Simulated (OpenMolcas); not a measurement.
# Dy³⁺ among point charges: CASSCF levels and susceptibility

Aim: the splitting of the states of Dy³⁺ in the field of 6 point charges, its lowest levels with spin-orbit coupling and its magnetic susceptibility.

Method: state-averaged CASSCF, spin-orbit coupling by RASSI with atomic mean-field integrals. Code: OpenMolcas 26.06.

**1. What is computed**

- Species: Dy³⁺ (dysprosium, Z = 66, 63 electrons)
- Basis: ANO-RCC-VDZP [7s6p4d2f1g], 68 functions
- Scalar Hamiltonian: DKH2, point nucleus
- Inactive shells: 1s 2s 2p 3s 3p 3d 4s 4p 4d 5s 5p
- Active space: 9 electrons in 7 orbitals (4f)
- Some configurations of this space: 4f9
- Orbitals: optimised for the highest spin of each parity, averaged over all roots

The outer shells:

4f9
```
4f [↑↓][↑↓][↑ ][↑ ][↑ ][↑ ][↑ ]
```

The ion sits among 6 point charges of -0.5 e arranged as a trigonal antiprism (D3d), 2.92 Å from the ion, with a polar angle of 48.2° against the regular 54.74°.

The work runs as a chain of OpenMolcas steps in one folder; each step below is one input file. Labels, J, g values, rates, χT and fits are worked out afterwards by a script from the matrices that RASSI stores. The input lists half of the charges; inversion (Group=XYZ) makes the rest.

**2. Basis and integrals**

Contents of a.inp:

```
&GATEWAY
Coord
1

Dy 0.0 0.0 0.0
Basis=ANO-RCC-VDZP
Group=XYZ
NoMove
AngMom=0.0 0.0 0.0
AMFI
XField
3 Angstrom 0
0.000000 2.175680 1.947515 -0.500000
1.884194 -1.087840 1.947515 -0.500000
1.884194 1.087840 -1.947515 -0.500000
&SEWARD
```

Run with:

```bash
OMP_NUM_THREADS=1 MOLCAS_MEM=2252 MOLCAS_PROJECT=a pymolcas a.inp > a.log
```

Standard output:

```text
Basis set label: DY.ANO-RCC...7S6P4D2F1G.

      Electronic valence basis set:
      ------------------
      Associated Effective Charge  66.000000 au
      Associated Actual Charge     66.000000 au
      Nuclear Model: Point charge

      Shell  nPrim  nBasis  Cartesian Spherical Contaminant
         s      25       7        X
         p      22       6        X
         d      15       4                 X
         f      11       2                 X
         g       4       1                 X
                  Relativistic Douglas-Kroll-Hess integrals:
                    - DKH order of Hamiltonian: 2
                    - DKH order of Properties : 0
                  Atomic mean-field integrals
```

**3. Reference wave functions, sextets of odd parity, 21 roots**

Contents of a.inp:

```
&RASSCF
FileOrb=start.orb
Symmetry=2
Spin=6
nActEl=9 0 0
Inactive=15 12
Ras2=0 7
CIRoot=21 21 1
SDav=21
CIMx=300
Iter=120 100
PrWF=0.3
OrbListing=Nothing
MaxOrb=0
>>> COPY $Project.JobIph JOB001
```

Run with:

```bash
OMP_NUM_THREADS=1 MOLCAS_MEM=2252 MOLCAS_PROJECT=a pymolcas a.inp > a.log
```

start.orb holds the contracted functions of the basis, ordered by shell, or the orbitals of the step before.

Standard output, shortened:

```text
[...]
      Number of active orbitals                  7
[...]
      Spin quantum number                      2.5
[...]
      Active orbitals                            0   7
[...]
      Number of CSFs                            21
      Number of root(s) required                21
[...]
      Convergence after 37 iterations
[...]
      Natural orbitals and occupation numbers for root  1
      sym 2:   1.501245   1.498753   1.000003   1.000003   1.000000   1.501245   1.498753
      Natural orbitals and occupation numbers for root  2
      sym 2:   1.501245   1.501245   1.000000   1.000003   1.000003   1.498753   1.498753
      Natural orbitals and occupation numbers for root  3
      sym 2:   1.495063   1.000000   1.495063   1.000047   1.504890   1.000047   1.504890
::    RASSCF root number  1 Total energy: -12146.70373845
::    RASSCF root number  2 Total energy: -12146.70373845
::    RASSCF root number  3 Total energy: -12146.70349866
[...]
::    RASSCF root number 18 Total energy: -12146.66900828
::    RASSCF root number 19 Total energy: -12146.54535688
::    RASSCF root number 20 Total energy: -12146.54421098
::    RASSCF root number 21 Total energy: -12146.54421098
```

**4. CASSCF: quartets of odd parity, 162 roots**

Contents of a.inp:

```
&RASSCF
FileOrb=start.orb
Symmetry=2
Spin=4
nActEl=9 0 0
Inactive=15 12
Ras2=0 7
CIRoot=162 162 1
SDav=224
CIMx=300
Iter=120 100
PrWF=0.3
OrbListing=Nothing
MaxOrb=0
CIOnly
>>> COPY $Project.JobIph JOB002
```

Standard output, shortened:

```text
[...]
      Number of active orbitals                  7
[...]
      Spin quantum number                      1.5
[...]
      Active orbitals                            0   7
[...]
      Number of CSFs                           224
      Number of root(s) required               162
[...]
      Natural orbitals and occupation numbers for root  1
      sym 2:   1.374680   1.447040   1.169734   1.018919   1.169734   1.447040   1.372853
      Natural orbitals and occupation numbers for root  2
      sym 2:   1.376438   1.169694   1.169694   1.018857   1.447139   1.447139   1.371039
      Natural orbitals and occupation numbers for root  3
      sym 2:   1.423876   1.173304   1.263491   1.296100   1.263835   1.169989   1.409405
::    RASSCF root number  1 Total energy: -12146.59049145
::    RASSCF root number  2 Total energy: -12146.59049138
::    RASSCF root number  3 Total energy: -12146.59041796
[...]
::    RASSCF root number 27 Total energy: -12146.58849499
::    RASSCF root number 28 Total energy: -12146.58847815
::    RASSCF root number 29 Total energy: -12146.58847815
::    RASSCF root number 30 Total energy: -12146.58843971
```

CIOnly: the orbitals of an earlier block are kept, and only the CI is solved.

**5. CASSCF: doublets of odd parity, 162 roots**

Contents of a.inp:

```
&RASSCF
FileOrb=start.orb
Symmetry=2
Spin=2
nActEl=9 0 0
Inactive=15 12
Ras2=0 7
CIRoot=162 162 1
SDav=490
CIMx=300
Iter=120 100
PrWF=0.3
OrbListing=Nothing
MaxOrb=0
CIOnly
>>> COPY $Project.JobIph JOB003
```

Standard output, shortened:

```text
[...]
      Number of active orbitals                  7
[...]
      Spin quantum number                      0.5
[...]
      Active orbitals                            0   7
[...]
      Number of CSFs                           490
      Number of root(s) required               162
[...]
      Natural orbitals and occupation numbers for root  1
      sym 2:   1.270240   1.074169   1.077340   1.481123   1.380368   1.383670   1.333090
      Natural orbitals and occupation numbers for root  2
      sym 2:   1.270240   1.077339   1.074170   1.380376   1.383663   1.481123   1.333090
      Natural orbitals and occupation numbers for root  3
      sym 2:   1.265345   1.154985   1.154984   1.545652   1.265344   1.287935   1.325757
::    RASSCF root number  1 Total energy: -12146.53365810
::    RASSCF root number  2 Total energy: -12146.53365810
::    RASSCF root number  3 Total energy: -12146.53365515
[...]
::    RASSCF root number 27 Total energy: -12146.52587619
::    RASSCF root number 28 Total energy: -12146.52582649
::    RASSCF root number 29 Total energy: -12146.52582649
::    RASSCF root number 30 Total energy: -12146.52578902
```

CIOnly: the orbitals of an earlier block are kept, and only the CI is solved.

**6. RASSI: spin-orbit coupling between the states**

Contents of a.inp:

```
&RASSI
NrOfJobIphs=3 21 108 40
1 2 3 4 5 6 7 8 9 10 11 12 13 14 15 16 17 18 19 20 21
1 2 3 4 5 6 7 8 9 10 11 12 13 14 15 16 17 18 19 20 21 22 23 24 25 26 27
28 29 30 31 32 33 34 35 36 37 38 39 40 41 42 43 44 45 46 47 48 49 50 51
52 53 54 55 56 57 58 59 60 61 62 63 64 65 66 67 68 69 70 71 72 73 74 75
76 77 78 79 80 81 82 83 84 85 86 87 88 89 90 91 92 93 94 95 96 97 98 99
100 101 102 103 104 105 106 107 108
1 2 3 4 5 6 7 8 9 10 11 12 13 14 15 16 17 18 19 20 21 22 23 24 25 26 27
28 29 30 31 32 33 34 35 36 37 38 39 40
IphNames
JOB001
JOB002
JOB003
EJob
SpinOrbit
DIPRint=1.0
SOCoupling=1000.0
Subsets=2
Property=9
'ANGMOM' 1 'ANGMOM' 2 'ANGMOM' 3 'MLTPL  1' 1 'MLTPL  1' 2 'MLTPL  1' 3
'AMFI' 1 'AMFI' 2 'AMFI' 3
SOProperty=3
'ANGMOM' 1 'ANGMOM' 2 'ANGMOM' 3
```

Standard output:

```text
SPIN-FREE ENERGIES:
  (Shifted by EMIN (a.u.) =     -12146.7037384456)

 SF State       Relative EMIN(au)   Rel lowest level(eV)    D:o, cm**(-1)      L_eff

     1             0.0000000000        0.0000000000              0.0000         5.0
     2             0.0000000000        0.0000000000              0.0000         5.0
     3             0.0002397867        0.0065249294             52.6271         5.0
     4             0.0002397867        0.0065249294             52.6271         5.0
     5             0.0005030152        0.0136877411            110.3991         5.0
     6             0.0005277464        0.0143607100            115.8269         5.0
     7             0.0007714042        0.0209909788            169.3037         5.0
     8             0.0007714042        0.0209909788            169.3037         5.0
     9             0.0009537623        0.0259531955            209.3266         5.0
    10             0.0009537623        0.0259531955            209.3266         5.0
    11             0.0010198877        0.0277525568            223.8395         5.0
    12             0.0344218940        0.9366674526           7554.7325         3.0
    13             0.0344299518        0.9368867182           7556.5010         3.0
    14             0.0344299518        0.9368867182           7556.5010         3.0
    15             0.0345042656        0.9389088984           7572.8110         3.0
    16             0.0345042656        0.9389088984           7572.8110         3.0
    17             0.0347195982        0.9447683956           7620.0710         3.0
    18             0.0347301644        0.9450559172           7622.3900         3.0
    22             0.1132469959        3.0816077465          24854.8427         6.0
    23             0.1132470622        3.0816095504          24854.8572         6.0
    24             0.1133204903        3.0836076306          24870.9728         6.0
    25             0.1133204903        3.0836076306          24870.9728         6.0
    26             0.1134304961        3.0866010411          24895.1163         6.0
    27             0.1134304961        3.0866010411          24895.1163         6.0
    28             0.1135480561        3.0898000133          24920.9178         6.0
    29             0.1135584685        3.0900833485          24923.2030         6.0
    30             0.1136603367        3.0928553218          24945.5605         6.0
    31             0.1136603367        3.0928553218          24945.5605         6.0
    32             0.1137335549        3.0948476920          24961.6300         6.0
    33             0.1137335549        3.0948476920          24961.6300         6.0
    34             0.1137597890        3.0955615565          24967.3877         6.0
    35             0.1147600481        3.1227799937          25186.9192         3.0
    36             0.1147600481        3.1227799937          25186.9192         3.0
    37             0.1147649280        3.1229127820          25187.9903         3.0
    38             0.1148308962        3.1247078683          25202.4686         3.0
    39             0.1148494701        3.1252132905          25206.5451         3.0
    40             0.1148494701        3.1252132905          25206.5451         3.0
    41             0.1149556354        3.1281021960          25229.8457         3.0
    42             0.1151761597        3.1341029683          25278.2452         9.0
    43             0.1151796884        3.1341989888          25279.0197         9.0
Eigenvalues of complex Hamiltonian:
   -----------------------------------
  (Shifted by EMIN (a.u.) =     -12146.7037384456)

 SO State       Relative EMIN(au)   Rel lowest level(eV)    D:o, cm**(-1)     J-value

     1            -0.0292708051        0.0000000000              0.0000         2.3
     2            -0.0292708051        0.0000000000              0.0000         2.3
     3            -0.0291144105        0.0042557153             34.3247         4.2
     4            -0.0291144105        0.0042557153             34.3247         4.2
     5            -0.0289445057        0.0088790596             71.6144         5.3
     6            -0.0289445057        0.0088790596             71.6144         5.3
     7            -0.0287742945        0.0135107441            108.9715         6.1
     8            -0.0287742945        0.0135107441            108.9715         6.1
     9            -0.0286170763        0.0177888683            143.4769         6.7
    10            -0.0286170763        0.0177888683            143.4769         6.7
    11            -0.0284845900        0.0213940050            172.5543         7.1
    12            -0.0284845900        0.0213940050            172.5543         7.1
    13            -0.0283898651        0.0239715988            193.3440         7.3
    14            -0.0283898651        0.0239715988            193.3440         7.3
    15            -0.0283401977        0.0253231196            204.2447         7.5
    16            -0.0283401977        0.0253231196            204.2447         7.5
    17            -0.0129864312        0.4431203895           3574.0070         2.1
    18            -0.0129864312        0.4431203895           3574.0070         2.1
    19            -0.0128024955        0.4481255344           3614.3762         3.8
    20            -0.0128024955        0.4481255344           3614.3762         3.8
    21            -0.0126298512        0.4528234261           3652.2672         4.9
    22            -0.0126298512        0.4528234261           3652.2672         4.9
    23            -0.0124788973        0.4569310900           3685.3978         5.6
    24            -0.0124788973        0.4569310900           3685.3978         5.6
    25            -0.0123584464        0.4602087264           3711.8337         6.0
    26            -0.0123584464        0.4602087264           3711.8337         6.0
    27            -0.0122746364        0.4624893136           3730.2279         6.3
    28            -0.0122746364        0.4624893136           3730.2279         6.3
    29            -0.0122316360        0.4636594139           3739.6654         6.5
    30            -0.0122316360        0.4636594139           3739.6654         6.5
    31            -0.0012575030        0.7622807834           6148.2092         1.9
    32            -0.0012575030        0.7622807834           6148.2092         1.9
    33            -0.0010425288        0.7681305315           6195.3906         3.5
    34            -0.0010425288        0.7681305315           6195.3906         3.5
    35            -0.0008727559        0.7727502878           6232.6514         4.4
    36            -0.0008727559        0.7727502878           6232.6514         4.4
    37            -0.0007475172        0.7761582059           6260.1381         5.0
    38            -0.0007475172        0.7761582059           6260.1381         5.0
    39            -0.0006649639        0.7784045939           6278.2565         5.3
    40            -0.0006649639        0.7784045939           6278.2565         5.3
    41            -0.0006238516        0.7795233175           6287.2796         5.5
Weights of the five most important spin-orbit-free states for each spin-orbit state.

 SO State  Total energy (au)           Spin-free states, spin, and weights
 -------------------------------------------------------------------------------------------------------
    1        -0.029271       1 2.5  0.4731    2 2.5  0.4731   23 1.5  0.0245   22 1.5  0.0245    7 2.5  0.0005
    2        -0.029271       1 2.5  0.4731    2 2.5  0.4731   23 1.5  0.0245   22 1.5  0.0245    7 2.5  0.0005
    3        -0.029114       4 2.5  0.3103    3 2.5  0.3103    1 2.5  0.1616    2 2.5  0.1616   24 1.5  0.0195
    4        -0.029114       4 2.5  0.3103    3 2.5  0.3103    2 2.5  0.1616    1 2.5  0.1616   24 1.5  0.0195
    5        -0.028945       3 2.5  0.2277    4 2.5  0.2277    6 2.5  0.1971    5 2.5  0.1956    2 2.5  0.0477
    6        -0.028945       3 2.5  0.2277    4 2.5  0.2277    6 2.5  0.1971    5 2.5  0.1956    2 2.5  0.0477
    7        -0.028774       5 2.5  0.2344    6 2.5  0.2292    7 2.5  0.1203    8 2.5  0.1203    3 2.5  0.1087
    8        -0.028774       5 2.5  0.2344    6 2.5  0.2292    7 2.5  0.1203    8 2.5  0.1203    3 2.5  0.1087
    9        -0.028617       7 2.5  0.2033    8 2.5  0.2033    5 2.5  0.1711    6 2.5  0.1465    9 2.5  0.0718
   10        -0.028617       7 2.5  0.2033    8 2.5  0.2033    5 2.5  0.1711    6 2.5  0.1465    9 2.5  0.0718
   11        -0.028485       7 2.5  0.1889    8 2.5  0.1889    9 2.5  0.1611   10 2.5  0.1611    6 2.5  0.0858
   12        -0.028485       7 2.5  0.1889    8 2.5  0.1889    9 2.5  0.1611   10 2.5  0.1611    6 2.5  0.0858
```

These steps: 88 s of run time, 1 thread of Arm Neoverse V1, shared host.

Spin-free states, with their symmetry labels:

```
  state  degeneracy  E (cm-1)  free-ion L (%)
     6E           2         0         H (100)
     6E           2        53         H (100)
    6A2           1       110         H (100)
    6A1           1       116         H (100)
     6E           2       169         H (100)
     6E           2       209         H (100)
    6A2           1       224         H (100)
    6A2           1      7555         F (100)
     6E           2      7557         F (100)
     6E           2      7573         F (100)
    6A1           1      7620         F (100)
    6A2           1      7622         F (100)
quartet           2     24855         I (100)
     4E           2     24871         I (100)
     4E           2     24895         I (100)
    4A1           1     24921         I (100)
    4A2           1     24923         I (100)
     4E           2     24946         I (100)
     4E           2     24962         I (100)
    4A1           1     24967         I (100)
     4E           2     25187         F (100)
    4A2           1     25188         F (100)
    4A1           1     25202          F (99)
     4E           2     25207         F (100)
```

With spin-orbit coupling:

```tsv
E (cm-1)	Degeneracy	Label	2S+1	J	abs mJ (%)	g
0.0	2	E3/2	6	7.50	15/2 (100)	0.00 0.00 19.89
34.3	2	E1/2	6	7.50	13/2 (99)	0.00 0.00 17.19
71.6	2	E1/2	6	7.50	11/2 (99)	0.00 0.00 14.47
109.0	2	E3/2	6	7.50	9/2 (98)	0.00 0.00 11.78
143.5	2	E1/2	6	7.50	7/2 (97)	0.97 0.97 9.09
172.6	2	E1/2	6	7.50	5/2 (96)	0.94 0.94 6.46
193.3	2	E3/2	6	7.50	3/2 (98)	0.00 0.00 4.10
204.2	2	E1/2	6	7.50	1/2 (95)	1.29 10.57 10.57
3574	2	E1/2	6	6.50	13/2 (100)	0.00 0.00 16.62
3614	2	E1/2	6	6.50	11/2 (100)	0.00 0.00 14.03
3652	2	E3/2	6	6.50	9/2 (100)	0.00 0.00 11.45
3685	2	E1/2	6	6.50	7/2 (100)	0.00 0.00 8.88
3712	2	E1/2	6	6.50	5/2 (99)	0.01 0.01 6.33
3730	2	E3/2	6	6.50	3/2 (100)	0.00 0.00 3.82
3740	2	E1/2	6	6.50	1/2 (99)	1.26 8.92 8.92
6148	2	E1/2	6	5.50	11/2 (100)	0.00 0.00 13.27
6195	2	E3/2	6	5.50	9/2 (100)	0.00 0.00 10.81
6233	2	E1/2	6	5.50	7/2 (100)	0.08 0.08 8.37
6260	2	E1/2	6	5.50	5/2 (100)	0.08 0.08 5.94
6278	2	E3/2	6	5.50	3/2 (100)	0.00 0.00 3.56
6287	2	E1/2	6	5.50	1/2 (100)	1.18 7.18 7.18
8134	2	E3/2	6	4.50	9/2 (100)	0.00 0.00 9.74
8184	2	E1/2	6	4.50	7/2 (100)	0.05 0.05 7.50
8218	2	E1/2	6	4.50	5/2 (99)	0.06 0.06 5.28
```

The table of states holds 24 of 103 computed; the rest, higher up, is left out. Principal g values are given for doublets only; a zero marks a field direction without first-order Zeeman splitting.

Powder χT (cm³ K/mol): 12.50 at 2 K, 12.70 at 5 K, 13.02 at 10 K, 13.41 at 20 K, 13.79 at 50 K, 13.95 at 100 K, 14.00 at 150 K, 14.03 at 200 K, 14.04 at 250 K, 14.05 at 300 K.

Orbitals of the lowest block (energies include the constant potential of the surroundings):

```
shell     space  energy (hartree)  mean occupation  ⟨r²⟩ (bohr²)
   1s  inactive        -1984.4231            2.000      0.000576
   2s  inactive         -335.7333            2.000       0.00943
   2p  inactive         -298.5448            6.000       0.00764
   3s  inactive          -77.2158            2.000        0.0624
   3p  inactive          -65.4946            6.000        0.0626
   3d  inactive          -50.0410           10.000        0.0527
   4s  inactive          -16.7434            2.000         0.317
   4p  inactive          -12.7680            6.000         0.357
   4d  inactive           -7.1551           10.000         0.432
   4f      RAS2                              9.000         0.790
   5s  inactive           -2.7525            2.000          1.91
   5p  inactive           -1.6747            6.000          2.53
```

**7. What came out**

| quantity | value |
| --- | --- |
| method | CASSCF |
| spin-free ground state | 6E, 2-fold in its orbital part |
| first state of the same spin within the active space | 6E at 52.6 cm⁻¹ |
| lowest level | 2-fold E3/2, g = 0.00, 0.00, 19.89 |
| next level | 34.3 cm⁻¹ |
| χT at 300 K | 14.05 cm³ K/mol |
| effective moment at 300 K | 10.60 μB |

In words: The spin-free ground state (6E) comes to 100 % from free-ion H terms and keeps the highest spin of the shell. The quartets, doublets rest on orbitals optimised for another spin in at least one step, which raises them against the optimised states. Not all states of the active space went into the spin-orbit step. High states of lower spin are left out of the spin-orbit mixing, and CASSCF puts spin-flip levels too high. This is an electrostatic model: the charges have no orbitals.
